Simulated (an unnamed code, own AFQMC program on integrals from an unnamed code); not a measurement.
**CHGe− (singlet): AFQMC on the coupled-cluster ladder, aug-cc-pVTZ**

Aim: compute CHGe− (singlet) with auxiliary-field quantum Monte Carlo on the same integrals as coupled cluster, and set the energies side by side.


The runs, in order: PBE (unrestricted); CCSD(T) on RHF; r2SCAN (unrestricted); CCSDT(Q) on RHF; PBE0 (unrestricted); B3LYP (unrestricted); CCSD(T) on RHF; CCSD(T) on RHF; wB97M-V (unrestricted); B2PLYP (unrestricted); Phaseless AFQMC, CISD trial on RHF; Phaseless AFQMC, single-determinant trial on RHF; UHF; CCSD(T) on UHF; CCSDT(Q) on UHF; Phaseless AFQMC, single-determinant trial on UHF.

4 further runs of the same task are left out: 4 that didn't finish.

## (1) The geometry

The geometry is a PBE0/def2-TZVP stationary point (not a proven minimum) of the parent state, kept for this charge and spin. No spin-orbit coupling is included. The filled d shell of Ge may be among the frozen orbitals whatever the setting's name suggests; the logs give the count.

3 atoms, charge -1, spin multiplicity 1.

Atoms are counted from 1 here; the program's logs count them from 0.

Bond lengths: Ge1–C2 1.782 Å, Ge1–H3 1.541 Å. Angles: C2–Ge1–H3 180.0°.

## (2) PBE (unrestricted)

in.yaml reads:

```yaml
crystal:
  periodic: [false, false, false]
  atoms:
    - {symbol: Ge, position_ang: [0.000000, 0.000000, 0.080265]}
    - {symbol: C, position_ang: [0.000000, 0.000000, -1.701841]}
    - {symbol: H, position_ang: [0.000000, 0.000000, 1.621576]}
basis:
  gaussian: {orbitals: aug-cc-pVTZ}
total_charge: -1
magnetization: {spin_polarized: true, initial_magnetization: 0}
hamiltonian: {xc: {name: PBE}}
output: {orbitals: {seedname: orbitals}}
```

On the command line:

```
$ dft run in.yaml --threads 1 --pin off --events-out ev --progress --plain --max-ram 8192MiB --backend cpu
```

The log of the run:

```text
Functional definition: PBE
  name "PBE"
  cite "Perdew, Burke & Ernzerhof, Phys. Rev. Lett. 77, 3865 (1996) doi:10.1103/PhysRevLett.77.3865"
  parent pbe
  parameter kappa = 0.804
  parameter beta = 0.06672455060314922
  exchange = pbe_x(kappa = kappa, mu = beta*pi^2/3)
  correlation = pbe_c(beta = beta)
696 factors; their error is unknown
mean field evaluation 1: about -57554.1247 eV, gradient 3.4e1 eV
mean field evaluation 2: about -57482.1516 eV, gradient 8.5e1 eV
mean field evaluation 4: about -57557.1235 eV, gradient 1.7e1 eV
mean field evaluation 8: about -57559.1732 eV, gradient 9.1e-1 eV
mean field evaluation 16: about -57559.1652 eV, gradient 4.0e-5 eV
mean field -57559.16522230 eV, -2115.2603069159 hartree, gradient 4.0e-5 eV, S^2 0.000000; 1 other end points of the search recorded, 0 dependent functions left out
reference -57559.16526338 eV, -2115.2603084257 hartree; 20, 20 occupied and 108, 108 virtual orbitals, 696 factors
Total energy: -57559.16526338 eV, -2115.2603084257 hartree
```

Wall time 2.6 s (1 thread of AMD EPYC 7R13 (Zen 3), shared host); peak memory 2 GiB.

From the report: ⟨S²⟩ of the determinant 0.000 (pure singlet: 0.00).

## (3) CCSD(T) on RHF

in.yaml, as its differences from that of step 2:

```diff
@@ -9,4 +9,3 @@
 total_charge: -1
-magnetization: {spin_polarized: true, initial_magnetization: 0}
-hamiltonian: {xc: {name: PBE}}
-output: {orbitals: {seedname: orbitals}}
+magnetization: {spin_polarized: false}
+correlation: {method: ccsd_t, electrons: outside_noble_gas, hamiltonian_folder: ham}
```

On the command line:

```
$ dft run in.yaml --threads 1 --pin off --events-out ev --progress --plain --max-ram 24576MiB --backend cuda --devices 0, --max-vram 18GiB
```

The log of the run (excerpt; [...] marks lines left out):

```text
Functional definition: HF
  name "HF"
  cite "Fock, Z. Phys. 61, 126 (1930) doi:10.1007/BF01340294"
  parent pbe
[...]
782 factors; integrals over basis functions are off by at most 1.3e-3 eV
[...]
mean field -57515.81704712 eV, -2113.6672908608 hartree, gradient 9.0e-6 eV, S^2 0.000000; 0 other end points of the search recorded, 0 dependent functions left out; unrestricted orbitals would lower it
15 core orbitals not correlated: weight in the atoms' cores, before any rotation towards them, 0.998 or more for the frozen orbitals, at most 0.001 for the correlated occupied ones
reference -57515.81704712 eV, -2113.6672908608 hartree; 5, 5 occupied and 108, 108 virtual orbitals, 782 factors
second order -8.66523870 eV of doubles, -0.00000000 eV of singles
cycle   1  -7.78879222 eV  change    8.8e-1 eV  update   1.9e-1
[...]
cycle  13  -8.55724263 eV  change    1.1e-5 eV  update   4.8e-6
perturbative correction -0.76398335 eV, -0.0280758701 hartree
Total energy: -57525.13827309 eV, -2114.0098395970 hartree
```

Wall time 9 s (1 × NVIDIA H100 80GB HBM3 with 1 thread of AMD EPYC 7R13 (Zen 3), shared host); peak host memory 2 GiB.

From the report: correlation -9.3212 eV; T1 0.036; largest double amplitude 0.06.

This run also writes the integrals to the folder ham.

## (4) r2SCAN (unrestricted)

in.yaml, as its differences from that of step 3:

```diff
@@ -9,3 +9,3 @@
 total_charge: -1
-magnetization: {spin_polarized: false}
-correlation: {method: ccsd_t, electrons: outside_noble_gas, hamiltonian_folder: ham}
+magnetization: {spin_polarized: true, initial_magnetization: 0}
+hamiltonian: {xc: {name: r2SCAN}}
```

On the command line:

```
$ dft run in.yaml --threads 1 --pin off --events-out ev --progress --plain --max-ram 8192MiB --backend cpu
```

The log of the run (excerpt; [...] marks lines left out):

```text
Functional definition: r2SCAN
  name "r2SCAN"
  cite "Furness, Kaplan, Ning, Perdew & Sun, J. Phys. Chem. Lett. 11, 8208 (2020) doi:10.1021/acs.jpclett.0c02405"
  cite "Furness, Kaplan, Ning, Perdew & Sun, J. Phys. Chem. Lett. 11, 9248 (2020) doi:10.1021/acs.jpclett.0c03077"
  parent r2scan
[...]
696 factors; their error is unknown
[...]
mean field -57567.96601954 eV, -2115.5837302492 hartree, gradient 2.8e-6 eV, S^2 0.000000; 2 other end points of the search recorded, 0 dependent functions left out
reference -57567.96607423 eV, -2115.5837322591 hartree; 20, 20 occupied and 108, 108 virtual orbitals, 696 factors
Total energy: -57567.96607423 eV, -2115.5837322591 hartree
```

It took 14 s on 1 thread of AMD EPYC 7R13 (Zen 3), shared host; peak memory 2 GiB.

From the report: ⟨S²⟩ of the determinant 0.000 (pure singlet: 0.00).

## (5) CCSDT(Q) on RHF

in.yaml, as its differences from that of step 4:

```diff
@@ -9,3 +9,3 @@
 total_charge: -1
-magnetization: {spin_polarized: true, initial_magnetization: 0}
-hamiltonian: {xc: {name: r2SCAN}}
+magnetization: {spin_polarized: false}
+correlation: {method: ccsdt_q, electrons: outside_noble_gas}
```

On the command line:

```
$ dft run in.yaml --threads 1 --pin off --events-out ev --progress --plain --max-ram 24576MiB --backend cuda --devices 0, --max-vram 18GiB
```

The log of the run (excerpt; [...] marks lines left out):

```text
Functional definition: HF
  name "HF"
  cite "Fock, Z. Phys. 61, 126 (1930) doi:10.1007/BF01340294"
  parent pbe
[...]
1422 factors; integrals over basis functions are off by at most 1.6e-7 eV
[...]
mean field -57515.81707172 eV, -2113.6672917647 hartree, gradient 2.7e-6 eV, S^2 0.000000; 0 other end points of the search recorded, 0 dependent functions left out; unrestricted orbitals would lower it
15 core orbitals not correlated: weight in the atoms' cores, before any rotation towards them, 0.998 or more for the frozen orbitals, at most 0.001 for the correlated occupied ones
reference -57515.81707172 eV, -2113.6672917647 hartree; 5, 5 occupied and 108, 108 virtual orbitals, 1422 factors
second order -8.66525918 eV of doubles, -0.00000000 eV of singles
cycle   1  -7.78878722 eV  change    8.8e-1 eV  update   2.1e-1
[...]
cycle  19  -9.29709740 eV  change   -7.7e-7 eV  update   8.8e-7
perturbative correction -0.11597230 eV, -0.0042619035 hartree
Total energy: -57525.23014143 eV, -2114.0132156960 hartree
```

It took 14 s on 1 × NVIDIA H100 80GB HBM3 with 1 thread of AMD EPYC 7R13 (Zen 3), shared host; peak host memory 2 GiB.

From the report: correlation -9.4131 eV; T1 0.036; largest double amplitude 0.08.

## (6) PBE0 (unrestricted)

in.yaml, as its differences from that of step 5:

```diff
@@ -9,3 +9,4 @@
 total_charge: -1
-magnetization: {spin_polarized: false}
-correlation: {method: ccsdt_q, electrons: outside_noble_gas}
+magnetization: {spin_polarized: true, initial_magnetization: 0}
+hamiltonian: {xc: {name: PBE0}}
+output: {orbitals: {seedname: orbitals}}
```

On the command line:

```
$ dft run in.yaml --threads 1 --pin off --events-out ev --progress --plain --max-ram 8192MiB --backend cpu
```

The log of the run:

```text
Functional definition: PBE0
  name "PBE0"
  cite "Adamo & Barone, J. Chem. Phys. 110, 6158 (1999) doi:10.1063/1.478522"
  cite "Perdew, Burke & Ernzerhof, Phys. Rev. Lett. 77, 3865 (1996) doi:10.1103/PhysRevLett.77.3865"
  parent pbe
  parameter a = 0.25
  parameter kappa = 0.804
  parameter beta = 0.06672455060314922
  exchange = (1 - a)*pbe_x(kappa = kappa, mu = beta*pi^2/3) + a*exact_x
  correlation = pbe_c(beta = beta)
762 factors; their error is unknown
mean field evaluation 1: about -57557.7682 eV, gradient 2.2e1 eV
mean field evaluation 2: about -57534.2806 eV, gradient 5.8e1 eV
mean field evaluation 4: about -57559.8761 eV, gradient 2.7e0 eV
mean field evaluation 8: about -57559.9237 eV, gradient 4.8e-2 eV
mean field evaluation 16: about -57560.1697 eV, gradient 2.3e-5 eV
mean field evaluation 32: about -57560.1477 eV, gradient 6.8e-1 eV
mean field -57560.16974153 eV, -2115.2972223167 hartree, gradient 4.9e-6 eV, S^2 0.000000; 3 other end points of the search recorded, 0 dependent functions left out
reference -57560.16977466 eV, -2115.2972235344 hartree; 20, 20 occupied and 108, 108 virtual orbitals, 762 factors
Total energy: -57560.16977466 eV, -2115.2972235344 hartree
```

Wall time 9.5 s (1 thread of AMD EPYC 7R13 (Zen 3), shared host); peak memory 2 GiB.

From the report: ⟨S²⟩ of the determinant 0.000 (pure singlet: 0.00).

## (7) B3LYP (unrestricted)

in.yaml, as its differences from that of step 6:

```diff
@@ -10,3 +10,2 @@
 magnetization: {spin_polarized: true, initial_magnetization: 0}
-hamiltonian: {xc: {name: PBE0}}
-output: {orbitals: {seedname: orbitals}}
+hamiltonian: {xc: {name: B3LYP}}
```

Same command.

The log of the run (excerpt; [...] marks lines left out):

```text
Functional definition: B3LYP
  name "B3LYP"
  cite "Stephens, Devlin, Chabalowski & Frisch, J. Phys. Chem. 98, 11623 (1994) doi:10.1021/j100096a001"
  cite "Becke, Phys. Rev. A 38, 3098 (1988) doi:10.1103/PhysRevA.38.3098"
  cite "Lee, Yang & Parr, Phys. Rev. B 37, 785 (1988) doi:10.1103/PhysRevB.37.785"
  cite "Vosko, Wilk & Nusair, Can. J. Phys. 58, 1200 (1980) doi:10.1139/p80-159"
[...]
753 factors; their error is unknown
[...]
mean field -57570.19765425 eV, -2115.6657413123 hartree, gradient 3.3e-5 eV, S^2 0.000000; 2 other end points of the search recorded, 0 dependent functions left out
reference -57570.19784585 eV, -2115.6657483534 hartree; 20, 20 occupied and 108, 108 virtual orbitals, 753 factors
Total energy: -57570.19784585 eV, -2115.6657483534 hartree
```

Wall time 8 s (1 thread of AMD EPYC 7R13 (Zen 3), shared host); peak memory 2 GiB.

From the report: ⟨S²⟩ of the determinant 0.000 (pure singlet: 0.00).

## (8) CCSD(T) on RHF

in.yaml, as its differences from that of step 7:

```diff
@@ -7,5 +7,5 @@
 basis:
-  gaussian: {orbitals: aug-cc-pVTZ}
+  gaussian: {orbitals: "def2-TZVPPD.json"}
 total_charge: -1
-magnetization: {spin_polarized: true, initial_magnetization: 0}
-hamiltonian: {xc: {name: B3LYP}}
+magnetization: {spin_polarized: false}
+correlation: {method: ccsd_t, electrons: outside_noble_gas}
```

On the command line:

```
$ dft run in.yaml --threads 1 --pin off --events-out ev --progress --plain --max-ram 24576MiB --backend cuda --devices 0, --max-vram 18GiB
```

The log of the run (excerpt; [...] marks lines left out):

```text
Functional definition: HF
  name "HF"
  cite "Fock, Z. Phys. 61, 126 (1930) doi:10.1007/BF01340294"
  parent pbe
[...]
659 factors; integrals over basis functions are off by at most 1.4e-3 eV
[...]
mean field -57514.60809096 eV, -2113.6228625411 hartree, gradient 2.6e-6 eV, S^2 0.000000; 1 other end points of the search recorded, 0 dependent functions left out; unrestricted orbitals would lower it
[...]
15 core orbitals not correlated: weight in the atoms' cores, before any rotation towards them, 0.998 or more for the frozen orbitals, at most 0.001 for the correlated occupied ones
reference -57514.60809096 eV, -2113.6228625411 hartree; 5, 5 occupied and 88, 88 virtual orbitals, 659 factors
second order -8.58680789 eV of doubles, -0.00000000 eV of singles
cycle   1  -7.74739900 eV  change    8.4e-1 eV  update   1.8e-1
[...]
cycle  12  -8.50612105 eV  change   -1.2e-5 eV  update   8.4e-6
perturbative correction -0.74243534 eV, -0.0272839955 hartree
Total energy: -57523.85664734 eV, -2113.9627407194 hartree
```

Wall time 12 s (1 × NVIDIA H100 80GB HBM3 with 1 thread of AMD EPYC 7R13 (Zen 3), shared host); peak host memory 2 GiB.

From the report: correlation -9.2486 eV; T1 0.033; largest double amplitude 0.08.

## (9) CCSD(T) on RHF

in.yaml, as its differences from that of step 8:

```diff
@@ -7,3 +7,3 @@
 basis:
-  gaussian: {orbitals: "def2-TZVPPD.json"}
+  gaussian: {orbitals: "def2-QZVPPD.json"}
 total_charge: -1
```

Same command.

The log of the run (excerpt; [...] marks lines left out):

```text
Functional definition: HF
  name "HF"
  cite "Fock, Z. Phys. 61, 126 (1930) doi:10.1007/BF01340294"
  parent pbe
[...]
1208 factors; integrals over basis functions are off by at most 1.3e-3 eV
[...]
mean field -57515.90790585 eV, -2113.6706298574 hartree, gradient 2.2e-6 eV, S^2 0.000000; 2 other end points of the search recorded, 0 dependent functions left out; unrestricted orbitals would lower it
15 core orbitals not correlated: weight in the atoms' cores, before any rotation towards them, 0.998 or more for the frozen orbitals, at most 0.001 for the correlated occupied ones
reference -57515.90790585 eV, -2113.6706298574 hartree; 5, 5 occupied and 171, 171 virtual orbitals, 1208 factors
second order -8.96987612 eV of doubles, -0.00000000 eV of singles
cycle   1  -7.99880111 eV  change    9.7e-1 eV  update   1.9e-1
[...]
cycle  13  -8.77875097 eV  change    9.4e-6 eV  update   4.1e-6
perturbative correction -0.78227600 eV, -0.0287481128 hartree
Total energy: -57525.46893282 eV, -2114.0219911178 hartree
```

It took 7.5 s on 1 × NVIDIA H100 80GB HBM3 with 1 thread of AMD EPYC 7R13 (Zen 3), shared host; peak host memory 2 GiB.

From the report: correlation -9.5610 eV; T1 0.035; largest double amplitude 0.06.

## (10) wB97M-V (unrestricted)

in.yaml reads:

```yaml
crystal:
  periodic: [false, false, false]
  atoms:
    - {symbol: Ge, position_ang: [0.000000, 0.000000, 0.080265]}
    - {symbol: C, position_ang: [0.000000, 0.000000, -1.701841]}
    - {symbol: H, position_ang: [0.000000, 0.000000, 1.621576]}
basis:
  gaussian: {orbitals: aug-cc-pVTZ}
total_charge: -1
magnetization: {spin_polarized: true, initial_magnetization: 0}
hamiltonian: {xc: {name: wB97M-V}}
output: {orbitals: {seedname: orbitals}}
```

On the command line:

```
$ dft run in.yaml --threads 1 --pin off --events-out ev --progress --plain --max-ram 8192MiB --backend cpu
```

The log of the run (excerpt; [...] marks lines left out):

```text
Functional definition: wB97M-V
  name "wB97M-V"
  cite "Mardirossian & Head-Gordon, J. Chem. Phys. 144, 214110 (2016) doi:10.1063/1.4952647"
  cite "Becke, J. Chem. Phys. 107, 8554 (1997) doi:10.1063/1.475007"
  cite "Vydrov & Van Voorhis, J. Chem. Phys. 133, 244103 (2010) doi:10.1063/1.3521275"
  # Of w^i u^j: cxij and so on, Table III.
[...]
  gx(w, u) = 1 - cx + cx01*u + cx10*w
  gss(w, u) = css00 + css04*u^4 + css10*w + css20*w^2 + css43*w^4*u^3
  gos(w, u) = cos00 + cos10*w + (cos20 + cos21*u)*w^2 + (cos60 + cos61*u)*w^6
[...]
      + integral(e_c_pw_mod_opposite_spin*gos(b97_w_opposite, b97_u_opposite)) + vv10(b, c)
733 factors; their error is unknown
224 factors; integrals over basis functions are off by at most 3.9e-5 eV
[...]
mean field -57564.96277767 eV, -2115.4733631463 hartree, gradient 2.1e-5 eV, S^2 0.000000; 2 other end points of the search recorded, 0 dependent functions left out
reference -57564.96282367 eV, -2115.4733648367 hartree; 20, 20 occupied and 108, 108 virtual orbitals, 733 factors
Total energy: -57564.96282367 eV, -2115.4733648367 hartree
```

It took 31 s on 1 thread of AMD EPYC 7R13 (Zen 3), shared host; peak memory 2 GiB.

From the report: ⟨S²⟩ of the determinant 0.000 (pure singlet: 0.00).

## (11) B2PLYP (unrestricted)

in.yaml, as its differences from that of step 10:

```diff
@@ -10,3 +10,3 @@
 magnetization: {spin_polarized: true, initial_magnetization: 0}
-hamiltonian: {xc: {name: wB97M-V}}
-output: {orbitals: {seedname: orbitals}}
+hamiltonian: {xc: {name: B2PLYP}}
+correlation: {electrons: outside_noble_gas}
```

The command is unchanged.

The log of the run (excerpt; [...] marks lines left out):

```text
Functional definition: B2PLYP
  name "B2PLYP"
  cite "Grimme, J. Chem. Phys. 124, 034108 (2006) doi:10.1063/1.2148954"
  cite "Becke, Phys. Rev. A 38, 3098 (1988) doi:10.1103/PhysRevA.38.3098"
  cite "Lee, Yang & Parr, Phys. Rev. B 37, 785 (1988) doi:10.1103/PhysRevB.37.785"
[...]
782 factors; integrals over basis functions are off by at most 1.3e-3 eV
[...]
mean field -57553.84485760 eV, -2115.0647871197 hartree, gradient 2.9e-6 eV, S^2 0.407184; 7 other end points of the search recorded, 0 dependent functions left out
15 core orbitals not correlated: weight in the atoms' cores, before any rotation towards them, 0.997 or more for the frozen orbitals, at most 0.002 for the correlated occupied ones
reference -57553.84497980 eV, -2115.0647916103 hartree; 5, 5 occupied and 108, 108 virtual orbitals, 782 factors
second order -10.40036223 eV of doubles, -0.00000000 eV of singles
Total energy: -57556.65307760 eV, -2115.1679873011 hartree
```

It took 15 s on 1 thread of AMD EPYC 7R13 (Zen 3), shared host; peak memory 2 GiB.

From the report: ⟨S²⟩ of the determinant 0.407 (pure singlet: 0.00).

## (12) Phaseless AFQMC, CISD trial on RHF

It reads the integrals that the CCSD(T) run on this determinant wrote.

On the command line:

```
$ afqmc ham --method phaseless --trial cisd --walkers 800 --populations 20 --least-time 60 --time-step 0.005 --steps-per-block 50 --equilibration-blocks 28 --max-blocks 4000 --target-error 0.00019 --factor-cut 1e-05 --seed 3853 --release-times 0.24,0.51,0.99,1.62,2.4 --release-step 0.03 --release-every 3 --taylor-order 6
```

The log of the run:

```text
orbitals 113  electrons 5 5  factors 742 of 782
reference energy -2113.66729086 Eh
CCSD correlation -0.31447306 Eh in 13 cycles, weight of the determinant in the CISD state 0.8018
energy of the start -2113.981756 Eh
 block  time / (1/Eh)  mean weight  energy / Eh
     1     0.250  0.9994  -2113.977725
     2     0.500  1.0002  -2113.981243
     3     0.750  0.9997  -2113.985899
     4     1.000  1.0001  -2113.993051
     5     1.250  0.9999  -2113.994381
     6     1.500  1.0000  -2113.995634
     7     1.750  0.9996  -2113.996397
     8     2.000  0.9998  -2113.996146
     9     2.250  1.0004  -2114.001260
    10     2.500  0.9996  -2114.003780
    12     3.000  0.9999  -2114.007193
    23     5.750  0.9999  -2114.006144
    34     8.500  0.9999  -2114.005912
    45    11.250  1.0001  -2114.011171
    56    14.000  0.9997  -2114.007838
    67    16.750  1.0000  -2114.002382
    78    19.500  1.0004  -2114.003506
    89    22.250  0.9999  -2114.007817
   100    25.000  0.9997  -2114.010788
   111    27.750  1.0001  -2114.002880
   122    30.500  1.0004  -2114.009457
   133    33.250  0.9998  -2114.014962
   144    36.000  1.0009  -2114.010391
   155    38.750  1.0004  -2114.001195
   166    41.500  0.9997  -2114.010863
   177    44.250  1.0003  -2114.013661
   188    47.000  0.9996  -2114.005590
   199    49.750  0.9994  -2114.011976
   210    52.500  0.9995  -2114.004369
   221    55.250  0.9996  -2114.005079
   232    58.000  0.9999  -2114.012332
   243    60.750  0.9997  -2114.007412
   254    63.500  1.0001  -2114.008483
   265    66.250  1.0003  -2114.013247
   276    69.000  0.9994  -2114.017487
   287    71.750  1.0005  -2114.007547
   298    74.500  0.9998  -2114.011134
   309    77.250  0.9997  -2114.012070
   320    80.000  0.9999  -2114.008334
   331    82.750  1.0001  -2114.011607
   342    85.500  0.9993  -2114.000358
   353    88.250  1.0006  -2114.006487
   364    91.000  1.0002  -2114.009387
   375    93.750  1.0003  -2114.015825
   386    96.500  1.0006  -2114.007534
   397    99.250  1.0004  -2114.007499
   408   102.000  1.0001  -2114.005372
   419   104.750  0.9998  -2114.004203
   430   107.500  1.0000  -2114.012434
   441   110.250  0.9997  -2114.014189
   452   113.000  1.0003  -2114.010147
   463   115.750  0.9996  -2114.006744
error from the spread of 20 populations
released: time / (1/Eh)  energy / Eh  error  mean overlap
  0.24  -2114.009907  0.000429  0.9981
  0.51  -2114.010725  0.000411  0.9936
  0.99  -2114.011408  0.000319  0.9912
  1.62  -2114.012173  0.000280  0.9880
  2.40  -2114.012800  0.000460  0.9826
energy -2114.009053 +/- 0.000533 Eh
```

Energy -57525.1169 ± 0.0145 eV. Caveats: constraint bias not in the error; error above the target.

(Part 1 of 2 ends here.)
